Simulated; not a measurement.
# GaAs: field gradients as cell or settings change

More tests of how the quadrupolar parameters of GaAs respond to changes of cell, atoms or settings. The cell is an entry of the Crystallography Open Database (COD). Planned: ions relaxed at fixed cell; a check of grid; functional r2SCAN at the relaxed positions; a check of algorithm with beta.

Computed with an electronic-structure code (DFT, PBE, plane-wave PAW, default files, scalar-relativistic, as far as a step names no other, unless a step's input says otherwise).

## 1. The structure to begin with

Symmetry: F-43m, No. 216, cubic system. Conventional cell: a = 5.654 Å, b = 5.654 Å, c = 5.654 Å, α = 90.00°, β = 90.00°, γ = 90.00°. Ga (site symmetry -43m) has 4 As at 2.45 Å as nearest neighbours. As (site symmetry -43m) has 4 Ga at 2.45 Å as nearest neighbours.

Structure file:

```cif
data_structure
_symmetry_space_group_name_H-M 'F-43m'
_symmetry_Int_Tables_number 216
_cell_length_a 5.6537
_cell_length_b 5.6537
_cell_length_c 5.6537
_cell_angle_alpha 90.000
_cell_angle_beta 90.000
_cell_angle_gamma 90.000
_cell_volume 180.72
loop_
_atom_site_label
_atom_site_type_symbol
_atom_site_symmetry_multiplicity
_atom_site_Wyckoff_symbol
_atom_site_fract_x
_atom_site_fract_y
_atom_site_fract_z
_atom_site_occupancy
Ga1 Ga 4 a 0.00000 0.00000 0.00000 1
As1 As 4 d 0.25000 0.25000 0.75000 1
```

The earlier run gave: gap on the mesh 0.52 eV, largest force 0.000 eV/Å, pressure 3.3 GPa.

Site by site (atoms counted from 1):

| site | atoms | first shell | V_zz (10²¹ V/m²) | η | C_Q (MHz) |
| --- | --- | --- | --- | --- | --- |
| Ga | 1 | 4 As at 2.45 Å | 0.00 | – | 0 (⁷¹Ga) |
| As | 2 | 4 Ga at 2.45 Å | 0.00 | – | 0 (⁷⁵As) |

V_zz is the principal component of the electric field gradient with the largest magnitude, η = (V_xx − V_yy)/V_zz and C_Q = eQV_zz/h. Nuclear quadrupole moments: year-2017 set (Pyykkö).

## 2. Ions relaxed at fixed cell

Input file input.yaml:

```yaml
crystal:
  lattice:
    - [0.0, 2.82685, 2.82685]
    - [2.82685, 0.0, 2.82685]
    - [2.82685, 2.82685, 0.0]
  atoms:
    - { symbol: Ga, position: [0.0, 0.0, 0.0] }
    - { symbol: As, position: [0.25, 0.25, 0.25] }
kpoints:
  mp_grid: { grid: [13, 13, 13] }
scf:
  occupations: { method: fermi_dirac, width: 0.02 }
hamiltonian:
  xc: pbe
  pseudopotentials: { kind: paw }
output:
  forces: true
  stress: true
  populations: true
  efg:
    quadrupole_moments_barn: { Ga: 0.107, As: 0.311 }
    contact_densities: true
relax:
  f_tol: 0.02
  max_steps: 60
```

The run is started by

```sh
> dft run input.yaml --threads 1 --pin off --max-ram 3072MiB --backend cpu --events-out ev --progress --plain --runs-dir out
```

Log:

```text
Warning: output.stress: scf.convergence.dr2_threshold = 1e-7 eV (the SCF's general default) is looser than the 2e-10 eV advised for a printed stress (1e-10 eV for each atom of the cell: 2). What an SCF threshold leaves in a stress goes as its square root, and in the free energy as the threshold itself, and one threshold admits the most on a small cell: of the crystals measured, under no hybrid functional and no lock of the moments, on runs that ended without the residual-converged pass, on stresses that held no estimate of that error, the worst erred by over 100 MPa in a component at 1e-7 eV an atom and by under 5 at 1e-10. Every solve of this run answers to scf.convergence.dr2_threshold, and the tensor of one is reported: a single SCF on the reported geometry and on this run's grids (its basis.xc_grid and basis.ecutrho_ratio typed), with scf.convergence.dr2_threshold at 2e-10 eV or tighter, prints it and tightens no other solve. Else set scf.convergence.dr2_threshold to 2e-10 eV or tighter. The threshold is an SCF's pass mark: one that does not reach it within its budget of iterations ends unconverged, or closes short of it on a stop that the run arms, and scf.convergence.dr2_threshold's page says what that costs each kind of run
Warning: RAYON_NUM_THREADS=1 ignored (pool sized by the plan → 1); use --threads N
Engine: dft, x86_64-unknown-linux-gnu
Pseudopotentials: kind: paw
Pseudopotential: Ga, paw, valence charge 13, recommended cutoff 420 eV (normal), Ga.paw
Pseudopotential: As, paw, valence charge 15, recommended cutoff 420 eV (normal), As.paw
Functional definition: PBE
  parameter kappa = 0.804
  parameter beta = 0.06672455060314922
  exchange = pbe_x(kappa = kappa, mu = beta*pi^2/3)
  correlation = pbe_c(beta = beta)
Crystal: 2 atoms, lattice volume = 45.179 Å³
Basis set: ecut = 420 eV, 893 PW (Γ), exchange–correlation on 54×54×54 points (8 copies of the dense FFT grid, shifted against one another)
Bands: 18, of which v1, the nominal top of the filled ones, is band 14 counted from 1 (13 counted from 0)
Symmetry: 24 space group operations
Space group: F-43m (ITA 216), of the structure as read, at distance tolerance 3.6e-5 Å
k-points: 84 of 2197 (time reversal used)
Non-local potential: Ga, projectors of the file, l = 0: 2, l = 1: 2, l = 2: 3, l = 3: 1
Non-local potential: As, projectors of the file, l = 0: 2, l = 1: 2, l = 2: 3, l = 3: 1
PAW form: soft (Blöchl's): semilocal exchange-correlation on the pseudo side does not see the compensation charge
PAW one-centre angular grid: Ga, 590 points (default); XC on 64 Gauss nodes
PAW one-centre angular grid: As, 590 points (default); XC on 64 Gauss nodes
Initial density: superposition of atomic densities (neutral atoms: chi_scale 0, normalization atom), corrected by the library's trained network
Initial wavefunctions: pseudopotential atomic-orbital guess
Functional: x = pbe(κ = 0.804, μ = 0.2195149727645171), c = pbe(β = 0.06672455060314922)
SCF iter   1: F=—  HF=-8639.839859 eV  |F-HF|=—  |Δ(HF+E_count)|=         —  Δρ=1.89e-3  dr2=2.72e-3  ethr=1.77e-3  ⟨swp⟩=6.0  Hψ=7068  notcnv=0
preconditioner: auto → none  [insulator: Δε(μ)=0.507 eV  Ē_g=15.489 eV  σ=0.020 eV  W_gap=1.00  n_scr=14 (ndim 8)  ℏωp=23.4 eV  f_vac=0.086  D(μ)=0.00/eV (n_scr^D=0)  ε∞_Penn≈3.3]
SCF iter   2: F=—  HF=-8639.838906 eV  |F-HF|=—  |Δ(HF+E_count)|=   9.53e-4  Δρ=9.08e-4  dr2=3.18e-4  ethr=9.72e-6  ⟨swp⟩=2.0  Hψ=3276  notcnv=0
SCF iter   3: F=—  HF=-8639.838830 eV  |F-HF|=—  |Δ(HF+E_count)|=   7.57e-5  Δρ=2.77e-4  dr2=4.02e-5  ethr=1.13e-6  ⟨swp⟩=2.0  Hψ=2475  notcnv=0
SCF iter   4: F=—  HF=-8639.838849 eV  |F-HF|=—  |Δ(HF+E_count)|=   1.95e-5  Δρ=1.43e-4  dr2=1.23e-5  ethr=1.43e-7  ⟨swp⟩=2.0  Hψ=2168  notcnv=0
SCF iter   5: F=—  HF=-8639.838857 eV  |F-HF|=—  |Δ(HF+E_count)|=   7.47e-6  Δρ=3.96e-5  dr2=7.68e-7  ethr=4.40e-8  ⟨swp⟩=2.0  Hψ=1848  notcnv=0
SCF iter   6: F=-8639.838857 eV  HF=-8639.838857 eV  |F-HF|=3.63e-9  |Δ(HF+E_count)|=   5.15e-7  Δρ=6.22e-6  dr2=2.38e-8  ethr=3.57e-10  ⟨swp⟩=4.5  Hψ=5438  notcnv=0
SCF 1 converged in 6 iterations: F = -8639.838857 eV  dr2 = 2.38e-8
relax step   1: F+E_penalty+E_count = -8639.83885736 eV  Δ(F+E_penalty+E_count) = +0.000e0 eV  max|allowed force component| = 1.214e-16 eV/Å  Δτ_max = 0.0000 Å  (6 SCF iters, accepted)
NSCF: frozen V_eff on 84 k-points
the band table was solved once a step of the walk had ended and its energy, with any forces and stress, was formed, with the checks that follow a solve (8823 applications of the Hamiltonian). They found nothing against the state; the energy, forces and stress were not computed again (output.eigenvalues in the input reference)
SCF converged after 6 iterations
Free energy (F): -8639.838857 eV
Harris-Foulkes:  -8639.838857 eV  (|F-HF|=3.63e-9)
Internal energy: -8639.838857 eV  (E = F + TS)
E sigma→0 (E₀):  -8639.838857 eV
Fermi energy:    8.451644 eV
--- Per-component energies (eV) ---
  E_band       = -311.998958
  E_kinetic    = 219.474959
  E_local      = -3915.415895  (includes V_loc(G=0)·N_el)
  E_nonlocal   = -245.816126
  E_hartree    = 1973.372777
  E_xc         = -148.514585
  E_vxc        = -137.550681  (∫ρ·V_xc dr)
  E_paw        = -3824.212063  (= ΣΔE_a)
  E_vpaw       = -179.438043  (= ΣTr[D̂ρ^β])
  E_aug_tail   = -0.000138  (compensation charges beyond the density's cutoff)
  E_ewald      = -2698.727786
  E_smearing   = -0.000000  (= −TS)
  E_closure    = -0.000000  (closes the sum)
  Σ components = -8639.838857   (vs F -8639.838857, Δ=0.00e0)
--- Forces (eV/Å), atoms counted from 1 ---
  atom   1  Ga     0.00000000     0.00000000    -0.00000000
  atom   2  As    -0.00000000    -0.00000000     0.00000000
  max |Σ_I F_I| component: 2.01e-16 eV/Å
--- Stress (GPa, compression-positive) ---
        3.296091      -0.000000      -0.000000
       -0.000000       3.296091       0.000000
        0.000000       0.000000       3.296091
  P = ⅓ Tr σ = 3.2961 GPa (32.961 kbar)
--- PAW observables at the nuclei: V_zz in 10²¹ V/m², potentials from the cell's mean, atoms counted from 1 ---
  atom   1  Ga V_zz =    -0.000000   η = 0.0000   by run symmetry: forbidden   C_q = -0.0000 MHz
            electrostatic potential = -4130.779930 V   contact ρ = 187418.983788 e/Å³
  atom   2  As V_zz =    +0.000000   η = 0.0000   by run symmetry: forbidden   C_q = +0.0000 MHz
            electrostatic potential = -4514.540677 V   contact ρ = 235493.138925 e/Å³
--- Band table (eV; the first three rows and the last of 84) ---
  k-point 0: bands = ["-26.9554", "-26.9554", "-26.9554", "-26.9456", "-26.9456", "-6.5974", "-6.5974", "-6.5974", "-6.5184", "-6.5184", "-4.5456", "8.1818", "8.1818", "8.1818", "8.6981", "11.9229", "11.9229", "11.9229"]
  k-point 1: bands = ["-26.9554", "-26.9553", "-26.9553", "-26.9456", "-26.9456", "-6.6030", "-6.5960", "-6.5960", "-6.5185", "-6.5185", "-4.4757", "7.0837", "8.0844", "8.0844", "9.4841", "12.0480", "12.0680", "12.0680"]
  k-point 2: bands = ["-26.9553", "-26.9552", "-26.9552", "-26.9456", "-26.9456", "-6.6175", "-6.5922", "-6.5922", "-6.5187", "-6.5187", "-4.2712", "5.7018", "7.8479", "7.8479", "9.8203", "12.4080", "12.4080", "12.7025"]
  k-point 83: bands = ["-26.9551", "-26.9546", "-26.9536", "-26.9457", "-26.9450", "-6.6975", "-6.5659", "-6.5535", "-6.5291", "-6.5146", "-2.0254", "1.5889", "4.5591", "5.0349", "12.5462", "12.7972", "13.5543", "14.7596"]
--- Relaxed structure (1 steps of the walk, 1 accepted, 0 SCFs on fresh bases) ---
  F+E_penalty+E_count = -8639.83885736 eV   max|allowed force component| = 1.214e-16 eV/Å
  atoms:
    - { symbol: Ga, position: [0.0, 0.0, 0.0] }
    - { symbol: As, position: [0.24999999999999997, 0.24999999999999997, 0.24999999999999997] }
--- Löwdin populations: 2 sites ---
  site symbol       q [e]
     0     Ga     12.9477
     1     As     15.0111
  spilling = 0.001473 (of n_electrons = 28.000000)
```

It took 5.2 s on 1 thread of AMD EPYC 9R14 (Zen 4), shared host; peak memory 0.49 GiB.

No atom moved: the forces were under the tolerance from the start.

The run ends with gap on the mesh 0.52 eV, largest force 0.000 eV/Å, pressure 3.3 GPa.

Against step 1 (V_zz in 10²¹ V/m²):

| site | atoms | V_zz, PBE | V_zz, PBE relaxed | η, PBE | η, PBE relaxed |
| --- | --- | --- | --- | --- | --- |
| Ga | 1 | 0.00 | 0.00 | – | – |
| As | 2 | 0.00 | 0.00 | – | – |

The printed gradients, by site:

```tsv
site	atoms	first shell	V_zz (10²¹ V/m²)	η	C_Q (MHz)
Ga	1	4 As at 2.45 Å	0.00	–	0 (⁷¹Ga)
As	2	4 Ga at 2.45 Å	0.00	–	0 (⁷⁵As)
```

## 3. Trying other settings (kpoints.mp_grid.grid = [20, 20, 20])

Edit input.yaml of step 2 so:

```diff
@@ -9,3 +9,3 @@
 kpoints:
-  mp_grid: { grid: [13, 13, 13] }
+  mp_grid: { grid: [20, 20, 20] }
 scf:
@@ -22,4 +22 @@
     contact_densities: true
-relax:
-  f_tol: 0.02
-  max_steps: 60
```

The run is started by

```sh
> dft run input.yaml --threads 1 --pin off --max-ram 3072MiB --backend cpu --events-out ev --progress --plain --runs-dir out
```

Log:

```text
Warning: RAYON_NUM_THREADS=1 ignored (pool sized by the plan → 1); use --threads N
Engine: dft, x86_64-unknown-linux-gnu
Pseudopotentials: kind: paw
Pseudopotential: Ga, paw, valence charge 13, recommended cutoff 420 eV (normal), Ga.paw
Pseudopotential: As, paw, valence charge 15, recommended cutoff 420 eV (normal), As.paw
Functional definition: PBE
  parameter kappa = 0.804
  parameter beta = 0.06672455060314922
  exchange = pbe_x(kappa = kappa, mu = beta*pi^2/3)
  correlation = pbe_c(beta = beta)
Crystal: 2 atoms, lattice volume = 45.179 Å³
Basis set: ecut = 420 eV, 893 PW (Γ), exchange–correlation on 54×54×54 points (8 copies of the dense FFT grid, shifted against one another)
Bands: 18, of which v1, the nominal top of the filled ones, is band 14 counted from 1 (13 counted from 0)
Symmetry: 24 space group operations
Space group: F-43m (ITA 216), of the structure as read, at distance tolerance 3.6e-5 Å
k-points: 256 of 8000 (time reversal used)
Non-local potential: Ga, projectors of the file, l = 0: 2, l = 1: 2, l = 2: 3, l = 3: 1
Non-local potential: As, projectors of the file, l = 0: 2, l = 1: 2, l = 2: 3, l = 3: 1
PAW form: soft (Blöchl's): semilocal exchange-correlation on the pseudo side does not see the compensation charge
PAW one-centre angular grid: Ga, 590 points (default); XC on 64 Gauss nodes
PAW one-centre angular grid: As, 590 points (default); XC on 64 Gauss nodes
Initial density: superposition of atomic densities (neutral atoms: chi_scale 0, normalization atom), corrected by the library's trained network
Initial wavefunctions: pseudopotential atomic-orbital guess
Functional: x = pbe(κ = 0.804, μ = 0.2195149727645171), c = pbe(β = 0.06672455060314922)
SCF iter   1: F=—  HF=-8639.840073 eV  |F-HF|=—  |Δ(HF+E_count)|=         —  Δρ=1.90e-3  dr2=2.74e-3  ethr=1.77e-3  ⟨swp⟩=6.0  Hψ=21639  notcnv=0
preconditioner: auto → none  [insulator: Δε(μ)=0.507 eV  Ē_g=15.488 eV  σ=0.020 eV  W_gap=1.00  n_scr=14 (ndim 8)  ℏωp=23.4 eV  f_vac=0.086  D(μ)=0.00/eV (n_scr^D=0)  ε∞_Penn≈3.3]
SCF iter   2: F=—  HF=-8639.839125 eV  |F-HF|=—  |Δ(HF+E_count)|=   9.48e-4  Δρ=9.10e-4  dr2=3.18e-4  ethr=9.80e-6  ⟨swp⟩=2.0  Hψ=9984  notcnv=0
SCF iter   3: F=—  HF=-8639.839051 eV  |F-HF|=—  |Δ(HF+E_count)|=   7.44e-5  Δρ=2.78e-4  dr2=4.04e-5  ethr=1.14e-6  ⟨swp⟩=2.0  Hψ=7591  notcnv=0
SCF iter   4: F=—  HF=-8639.839069 eV  |F-HF|=—  |Δ(HF+E_count)|=   1.81e-5  Δρ=1.43e-4  dr2=1.22e-5  ethr=1.44e-7  ⟨swp⟩=2.0  Hψ=6624  notcnv=0
SCF iter   5: F=—  HF=-8639.839076 eV  |F-HF|=—  |Δ(HF+E_count)|=   7.47e-6  Δρ=3.90e-5  dr2=7.41e-7  ethr=4.36e-8  ⟨swp⟩=2.0  Hψ=5632  notcnv=0
SCF iter   6: F=-8639.839077 eV  HF=-8639.839077 eV  |F-HF|=4.04e-9  |Δ(HF+E_count)|=   5.14e-7  Δρ=5.93e-6  dr2=2.22e-8  ethr=3.57e-10  ⟨swp⟩=5.5  Hψ=21045  notcnv=0
SCF 1 converged in 6 iterations: F = -8639.839077 eV  dr2 = 2.22e-8
SCF converged after 6 iterations
Free energy (F): -8639.839077 eV
Harris-Foulkes:  -8639.839077 eV  (|F-HF|=4.04e-9)
Internal energy: -8639.839077 eV  (E = F + TS)
E sigma→0 (E₀):  -8639.839077 eV
Fermi energy:    8.458789 eV
--- Per-component energies (eV) ---
  E_band       = -312.000551
  E_kinetic    = 219.474855
  E_local      = -3915.410308  (includes V_loc(G=0)·N_el)
  E_nonlocal   = -245.820320
  E_hartree    = 1973.366745
  E_xc         = -148.516298
  E_vxc        = -137.552548  (∫ρ·V_xc dr)
  E_paw        = -3824.205826  (= ΣΔE_a)
  E_vpaw       = -179.427247  (= ΣTr[D̂ρ^β])
  E_aug_tail   = -0.000138  (compensation charges beyond the density's cutoff)
  E_ewald      = -2698.727786
  E_smearing   = -0.000000  (= −TS)
  E_closure    = -0.000000  (closes the sum)
  Σ components = -8639.839077   (vs F -8639.839077, Δ=0.00e0)
--- Forces (eV/Å), atoms counted from 1 ---
  atom   1  Ga     0.00000000    -0.00000000     0.00000000
  atom   2  As    -0.00000000    -0.00000000     0.00000000
  max |Σ_I F_I| component: 1.83e-16 eV/Å
--- Stress (GPa, compression-positive) ---
        3.301492       0.000000      -0.000000
       -0.000000       3.301492       0.000000
       -0.000000       0.000000       3.301492
  P = ⅓ Tr σ = 3.3015 GPa (33.015 kbar)
--- PAW observables at the nuclei: V_zz in 10²¹ V/m², potentials from the cell's mean, atoms counted from 1 ---
  atom   1  Ga V_zz =    +0.000000   η = 0.0000   by run symmetry: forbidden   C_q = +0.0000 MHz
            electrostatic potential = -4130.780187 V   contact ρ = 187419.004051 e/Å³
  atom   2  As V_zz =    -0.000000   η = 0.0000   by run symmetry: forbidden   C_q = -0.0000 MHz
            electrostatic potential = -4514.540477 V   contact ρ = 235493.173006 e/Å³
--- Band table (eV; the first three rows and the last of 256) ---
  k-point 0: bands = ["-26.9556", "-26.9556", "-26.9556", "-26.9459", "-26.9459", "-6.5972", "-6.5972", "-6.5972", "-6.5182", "-6.5182", "-4.5457", "8.1817", "8.1817", "8.1817", "8.6980", "11.9228", "11.9228", "11.9228"]
  k-point 1: bands = ["-26.9556", "-26.9556", "-26.9556", "-26.9459", "-26.9459", "-6.5996", "-6.5966", "-6.5966", "-6.5183", "-6.5183", "-4.5161", "7.5510", "8.1391", "8.1391", "9.2026", "11.9652", "11.9864", "11.9864"]
  k-point 2: bands = ["-26.9556", "-26.9556", "-26.9556", "-26.9459", "-26.9459", "-6.6064", "-6.5949", "-6.5949", "-6.5184", "-6.5184", "-4.4281", "6.6713", "8.0233", "8.0233", "9.6598", "12.1581", "12.1581", "12.1752"]
  k-point 255: bands = ["-26.9554", "-26.9550", "-26.9538", "-26.9460", "-26.9453", "-6.6978", "-6.5655", "-6.5528", "-6.5289", "-6.5146", "-1.9884", "1.5596", "4.6516", "4.8450", "12.8055", "12.9065", "13.5989", "14.2321"]
--- Löwdin populations: 2 sites ---
  site symbol       q [e]
     0     Ga     12.9478
     1     As     15.0110
  spilling = 0.001473 (of n_electrons = 28.000000)
```

Wall time 12 s (1 thread of AMD EPYC 9R14 (Zen 4), shared host); peak memory 0.58 GiB.

The run ends with gap on the mesh 0.52 eV, largest force 0.000 eV/Å, pressure 3.3 GPa.

Beside the values of step 2 (V_zz in 10²¹ V/m²):

| site | atoms | V_zz, PBE relaxed | V_zz, new settings | η, PBE relaxed | η, new settings |
| --- | --- | --- | --- | --- | --- |
| Ga | 1 | 0.00 | 0.00 | – | – |
| As | 2 | 0.00 | 0.00 | – | – |

No site has a gradient above 0.15 × 10²¹ V/m² in either run. The free energy moved by -0.1 meV/atom.

(Part 1 of 2 ends here.)
